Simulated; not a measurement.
**C3H5B: a spread of methods and bases**

How do the results and run time of C3H5B respond when the settings are drawn wide?

Method: the settings change from run to run; program: unnamed code, Gaussian basis.

### Step 1. The molecule

The geometry comes from an earlier relaxation with PBE0-D4 in a triple-zeta def2 set; it is a stationary point, not always the lowest conformer.

SMILES `BC1=CC1`, 9 atoms, charge 0, spin multiplicity 1.

Atoms are counted from 1 here; the program's logs count them from 0.

Bond lengths: B1–C2 1.484 Å, B1–H5 1.195 Å, B1–H6 1.195 Å, C2–C3 1.283 Å, C2–C4 1.638 Å, C3–C4 1.497 Å, C3–H7 1.073 Å, C4–H8 1.087 Å, C4–H9 1.087 Å. Angles: C2–B1–H5 118.9°, C2–B1–H6 118.9°, H5–B1–H6 121.3°, B1–C2–C3 136.6°, B1–C2–C4 76.4°, C3–C2–C4 60.2°, C2–C3–C4 71.7°, C2–C3–H7 147.5°, C4–C3–H7 140.8°, C2–C4–C3 48.1°, C2–C4–H8 119.5°, C2–C4–H9 119.6°, C3–C4–H8 117.5°, C3–C4–H9 117.5°, H8–C4–H9 116.8°.

### Step 2. r2SCAN0/def2-mTZVPP

Options: high accuracy.

The input, in.yaml:

```yaml
crystal:
  periodic: [false, false, false]
  atoms:
    - {symbol: B, position_ang: [-0.589797, 0.992045, -0.562771]}
    - {symbol: C, position_ang: [0.742728, 0.339053, -0.535385]}
    - {symbol: C, position_ang: [1.276595, -0.666558, 0.055855]}
    - {symbol: C, position_ang: [-0.151665, -0.566915, 0.494728]}
    - {symbol: H, position_ang: [-1.360472, 0.695916, -1.427019]}
    - {symbol: H, position_ang: [-0.789056, 1.928297, 0.152964]}
    - {symbol: H, position_ang: [2.153310, -1.266375, 0.206586]}
    - {symbol: H, position_ang: [-0.850600, -1.298442, 0.096883]}
    - {symbol: H, position_ang: [-0.342644, -0.203121, 1.501260]}
basis:
  gaussian: {orbitals: def2-mTZVPP}
hamiltonian: {xc: {name: r2SCAN0}}
accuracy: high
```

The run is started by

```sh
dft run in.yaml --threads 2 --pin off --events-out ev --progress --plain --max-ram 4352MiB
```

Standard output:

```text
Functional definition: r2SCAN0
  name "r2SCAN0"
  cite "Bursch, Neugebauer, Ehlert & Grimme, J. Chem. Phys. 156, 134105 (2022) doi:10.1063/5.0086040"
  cite "Furness, Kaplan, Ning, Perdew & Sun, J. Phys. Chem. Lett. 11, 8208 (2020) doi:10.1021/acs.jpclett.0c02405"
  cite "Furness, Kaplan, Ning, Perdew & Sun, J. Phys. Chem. Lett. 11, 9248 (2020) doi:10.1021/acs.jpclett.0c03077"
  parent r2scan
  parameter a = 0.25
  parameter k0 = 0.174
  parameter k1 = 0.065
  parameter a1 = 4.9479
  exchange = (1 - a)*r2scan_x(k0 = k0, k1 = k1, a1 = a1) + a*exact_x
  correlation = r2scan_c
2270 factors; integrals over basis functions are off by at most 3.4e-9 eV
mean field evaluation 1: about -3859.2744 eV, gradient 4.4e1 eV
mean field evaluation 2: about -3858.9666 eV, gradient 4.5e1 eV
mean field evaluation 4: about -3864.0815 eV, gradient 3.1e0 eV
mean field evaluation 8: about -3864.1085 eV, gradient 2.0e-2 eV
mean field evaluation 16: about -3864.1085 eV, gradient 3.1e-6 eV
mean field -3864.10850068 eV, -142.0033682131 hartree, gradient 3.6e-8 eV, S^2 0.000000; 0 other end points of the search recorded, 0 dependent functions left out
reference -3864.10850143 eV, -142.0033682407 hartree; 14, 14 occupied and 87, 87 virtual orbitals, 2270 factors
Total energy: -3864.10850143 eV, -142.0033682407 hartree
```

Wall time 3.6 s (2 threads of INTEL XEON PLATINUM 8581C at 2.10GHz, shared host); peak memory 0.39 GiB.

### Step 3. revPBE/cc-pVDZ

Options: atoms shaken by 0.15 Å, density fitting with cc-pVTZ-jkfit.

The input, in.yaml:

```yaml
crystal:
  periodic: [false, false, false]
  atoms:
    - {symbol: B, position_ang: [-0.536769, 1.099313, -0.550686]}
    - {symbol: C, position_ang: [0.629096, -0.063632, -0.595673]}
    - {symbol: C, position_ang: [1.324037, -0.616168, 0.102724]}
    - {symbol: C, position_ang: [-0.119196, -0.736049, 0.758779]}
    - {symbol: H, position_ang: [-1.386754, 0.583415, -1.292323]}
    - {symbol: H, position_ang: [-0.883595, 1.683337, 0.148427]}
    - {symbol: H, position_ang: [2.078432, -1.377382, 0.292222]}
    - {symbol: H, position_ang: [-0.666801, -1.378918, 0.207889]}
    - {symbol: H, position_ang: [-0.169736, -0.242762, 1.671236]}
basis:
  gaussian: {orbitals: cc-pVDZ, fitting: {mean_field: cc-pVTZ-jkfit}}
hamiltonian: {xc: {name: revPBE}}
```

Same command.

Standard output:

```text
Functional definition: revPBE
  name "revPBE"
  cite "Zhang & Yang, Phys. Rev. Lett. 80, 890 (1998) doi:10.1103/PhysRevLett.80.890"
  cite "Perdew, Burke & Ernzerhof, Phys. Rev. Lett. 77, 3865 (1996) doi:10.1103/PhysRevLett.77.3865"
  parameter kappa = 1.245
  parameter beta = 0.06672455060314922
  exchange = pbe_x(kappa = kappa, mu = beta*pi^2/3)
  correlation = pbe_c(beta = beta)
466 factors; integrals over basis functions are off by at most 3.6e-2 eV
mean field evaluation 1: about -3853.5085 eV, gradient 4.8e1 eV
mean field evaluation 2: about -3843.5496 eV, gradient 7.6e1 eV
mean field evaluation 4: about -3860.2783 eV, gradient 7.0e0 eV
mean field evaluation 8: about -3860.4112 eV, gradient 9.2e-2 eV
mean field evaluation 16: about -3860.4127 eV, gradient 4.7e-5 eV
mean field -3860.41266136 eV, -141.8675486232 hartree, gradient 4.7e-5 eV, S^2 0.000000; 0 other end points of the search recorded, 0 dependent functions left out
reference -3860.41270072 eV, -141.8675500696 hartree; 14, 14 occupied and 67, 67 virtual orbitals, 466 factors
Total energy: -3860.41270072 eV, -141.8675500696 hartree
```

Wall time 0.45 s (2 threads of INTEL XEON PLATINUM 8581C at 2.10GHz, shared host).

### Step 4. SVWN5/x2c-TZVPPall

Set apart from the defaults: atoms shaken by 0.08 Å, high accuracy.

The input, in.yaml:

```yaml
crystal:
  periodic: [false, false, false]
  atoms:
    - {symbol: B, position_ang: [-0.657575, 0.809550, -0.592968]}
    - {symbol: C, position_ang: [0.727216, 0.284336, -0.616633]}
    - {symbol: C, position_ang: [1.306599, -0.813068, 0.026909]}
    - {symbol: C, position_ang: [-0.185507, -0.556705, 0.573060]}
    - {symbol: H, position_ang: [-1.238407, 0.615872, -1.474542]}
    - {symbol: H, position_ang: [-0.740534, 1.902690, 0.219811]}
    - {symbol: H, position_ang: [2.079073, -1.308062, 0.260620]}
    - {symbol: H, position_ang: [-0.831786, -1.055926, 0.103543]}
    - {symbol: H, position_ang: [-0.334347, -0.125539, 1.489084]}
basis:
  gaussian: {orbitals: x2c-TZVPPall}
hamiltonian: {xc: {name: SVWN5}}
accuracy: high
```

Same command.

Standard output:

```text
Functional definition: SVWN5
  name "SVWN5"
  cite "Dirac, Proc. Camb. Phil. Soc. 26, 376 (1930) doi:10.1017/S0305004100016108"
  cite "Slater, Phys. Rev. 81, 385 (1951) doi:10.1103/PhysRev.81.385"
  cite "Vosko, Wilk & Nusair, Can. J. Phys. 58, 1200 (1980) doi:10.1139/p80-159"
  exchange = slater_x
  correlation = vwn5_c
3358 factors; integrals over basis functions are off by at most 3.4e-9 eV
mean field evaluation 1: about -3819.0338 eV, gradient 6.1e1 eV
mean field evaluation 2: about -3809.1095 eV, gradient 8.5e1 eV
mean field evaluation 4: about -3828.4695 eV, gradient 9.7e0 eV
mean field evaluation 8: about -3828.7103 eV, gradient 4.6e-1 eV
mean field evaluation 16: about -3828.7104 eV, gradient 3.2e-5 eV
mean field -3828.71040714 eV, -140.7025122694 hartree, gradient 1.2e-8 eV, S^2 0.000000; 0 other end points of the search recorded, 0 dependent functions left out
reference -3828.71041078 eV, -140.7025124029 hartree; 14, 14 occupied and 180, 180 virtual orbitals, 3358 factors
Total energy: -3828.71041078 eV, -140.7025124029 hartree
Relativity: scalar
```

Wall time 6.5 s (2 threads of INTEL XEON PLATINUM 8581C at 2.10GHz, shared host); peak memory 0.9 GiB.

### Step 5. CAM-B3LYP/ANO-RCC-VTZP

This run has D4 dispersion.

The input, in.yaml:

```yaml
crystal:
  periodic: [false, false, false]
  atoms:
    - {symbol: B, position_ang: [-0.589797, 0.992045, -0.562771]}
    - {symbol: C, position_ang: [0.742728, 0.339053, -0.535385]}
    - {symbol: C, position_ang: [1.276595, -0.666558, 0.055855]}
    - {symbol: C, position_ang: [-0.151665, -0.566915, 0.494728]}
    - {symbol: H, position_ang: [-1.360472, 0.695916, -1.427019]}
    - {symbol: H, position_ang: [-0.789056, 1.928297, 0.152964]}
    - {symbol: H, position_ang: [2.153310, -1.266375, 0.206586]}
    - {symbol: H, position_ang: [-0.850600, -1.298442, 0.096883]}
    - {symbol: H, position_ang: [-0.342644, -0.203121, 1.501260]}
basis:
  gaussian: {orbitals: ANO-RCC-VTZP}
hamiltonian: {xc: {name: CAM-B3LYP}, dispersion: d4}
```

Launched as before.

Standard output, cut to the lines that bear on the results:

```text
Functional definition: CAM-B3LYP
  name "CAM-B3LYP"
  cite "Yanai, Tew & Handy, Chem. Phys. Lett. 393, 51 (2004) doi:10.1016/j.cplett.2004.06.011"
  cite "Iikura, Tsuneda, Yanai & Hirao, J. Chem. Phys. 115, 3540 (2001) doi:10.1063/1.1383587"
  cite "Becke, Phys. Rev. A 38, 3098 (1988) doi:10.1103/PhysRevA.38.3098"
  cite "Lee, Yang & Parr, Phys. Rev. B 37, 785 (1988) doi:10.1103/PhysRevB.37.785"
  cite "Vosko, Wilk & Nusair, Can. J. Phys. 58, 1200 (1980) doi:10.1139/p80-159"
[...]
  # Exact exchange under (alpha + beta erf(omega r))/r, Becke's under what is left of 1/r.
[...]
1188 factors; their error is unknown
390 factors; integrals over basis functions are off by at most 1.5e-5 eV
[...]
mean field -3866.30942834 eV, -142.0842508127 hartree, gradient 1.8e-5 eV, S^2 0.000000; 0 other end points of the search recorded, 0 dependent functions left out
reference -3866.30955597 eV, -142.0842555033 hartree; 14, 14 occupied and 176, 176 virtual orbitals, 1188 factors
Total energy: -3866.43151721 eV, -142.0887374961 hartree
Relativity: scalar
```

It took 4.6 s on 2 threads of INTEL XEON PLATINUM 8581C at 2.10GHz, shared host; peak memory 0.44 GiB.

### Step 6. r2SCAN50/cc-pVTZ

Options: atoms shaken by 0.08 Å, D3(BJ) with three-body dispersion, high accuracy.

The input, in.yaml:

```yaml
crystal:
  periodic: [false, false, false]
  atoms:
    - {symbol: B, position_ang: [-0.648364, 0.941948, -0.553760]}
    - {symbol: C, position_ang: [0.665248, 0.316499, -0.383071]}
    - {symbol: C, position_ang: [1.205007, -0.671065, 0.175011]}
    - {symbol: C, position_ang: [-0.178912, -0.651470, 0.408571]}
    - {symbol: H, position_ang: [-1.381897, 0.648389, -1.441116]}
    - {symbol: H, position_ang: [-0.725559, 2.132080, 0.185111]}
    - {symbol: H, position_ang: [2.171135, -1.294393, 0.214053]}
    - {symbol: H, position_ang: [-0.698653, -1.423898, 0.081580]}
    - {symbol: H, position_ang: [-0.297314, -0.247346, 1.545273]}
basis:
  gaussian: {orbitals: cc-pVTZ}
hamiltonian: {xc: {name: r2SCAN50}, dispersion: d3bjatm}
accuracy: high
```

Launched as before.

Standard output, cut to the lines that bear on the results:

```text
Functional definition: r2SCAN50
  name "r2SCAN50"
  cite "Bursch, Neugebauer, Ehlert & Grimme, J. Chem. Phys. 156, 134105 (2022) doi:10.1063/5.0086040"
  cite "Furness, Kaplan, Ning, Perdew & Sun, J. Phys. Chem. Lett. 11, 8208 (2020) doi:10.1021/acs.jpclett.0c02405"
  cite "Furness, Kaplan, Ning, Perdew & Sun, J. Phys. Chem. Lett. 11, 9248 (2020) doi:10.1021/acs.jpclett.0c03077"
  parent r2scan
[...]
3334 factors; integrals over basis functions are off by at most 2.9e-9 eV
[...]
mean field -3862.39129082 eV, -141.9402619150 hartree, gradient 9.3e-8 eV, S^2 0.000000; 0 other end points of the search recorded, 0 dependent functions left out
reference -3862.39129134 eV, -141.9402619338 hartree; 14, 14 occupied and 176, 176 virtual orbitals, 3334 factors
Total energy: -3862.44390170 eV, -141.9421953291 hartree
```

Run time: 12 s. Hardware: 2 threads of INTEL XEON PLATINUM 8581C at 2.10GHz, shared host; peak memory 1 GiB.

(Continued in part 2 of 2.)

Hardware used for the timed runs behind this: 2 threads of Intel Xeon Platinum 8581C. The machines were shared, and the program was a development build.
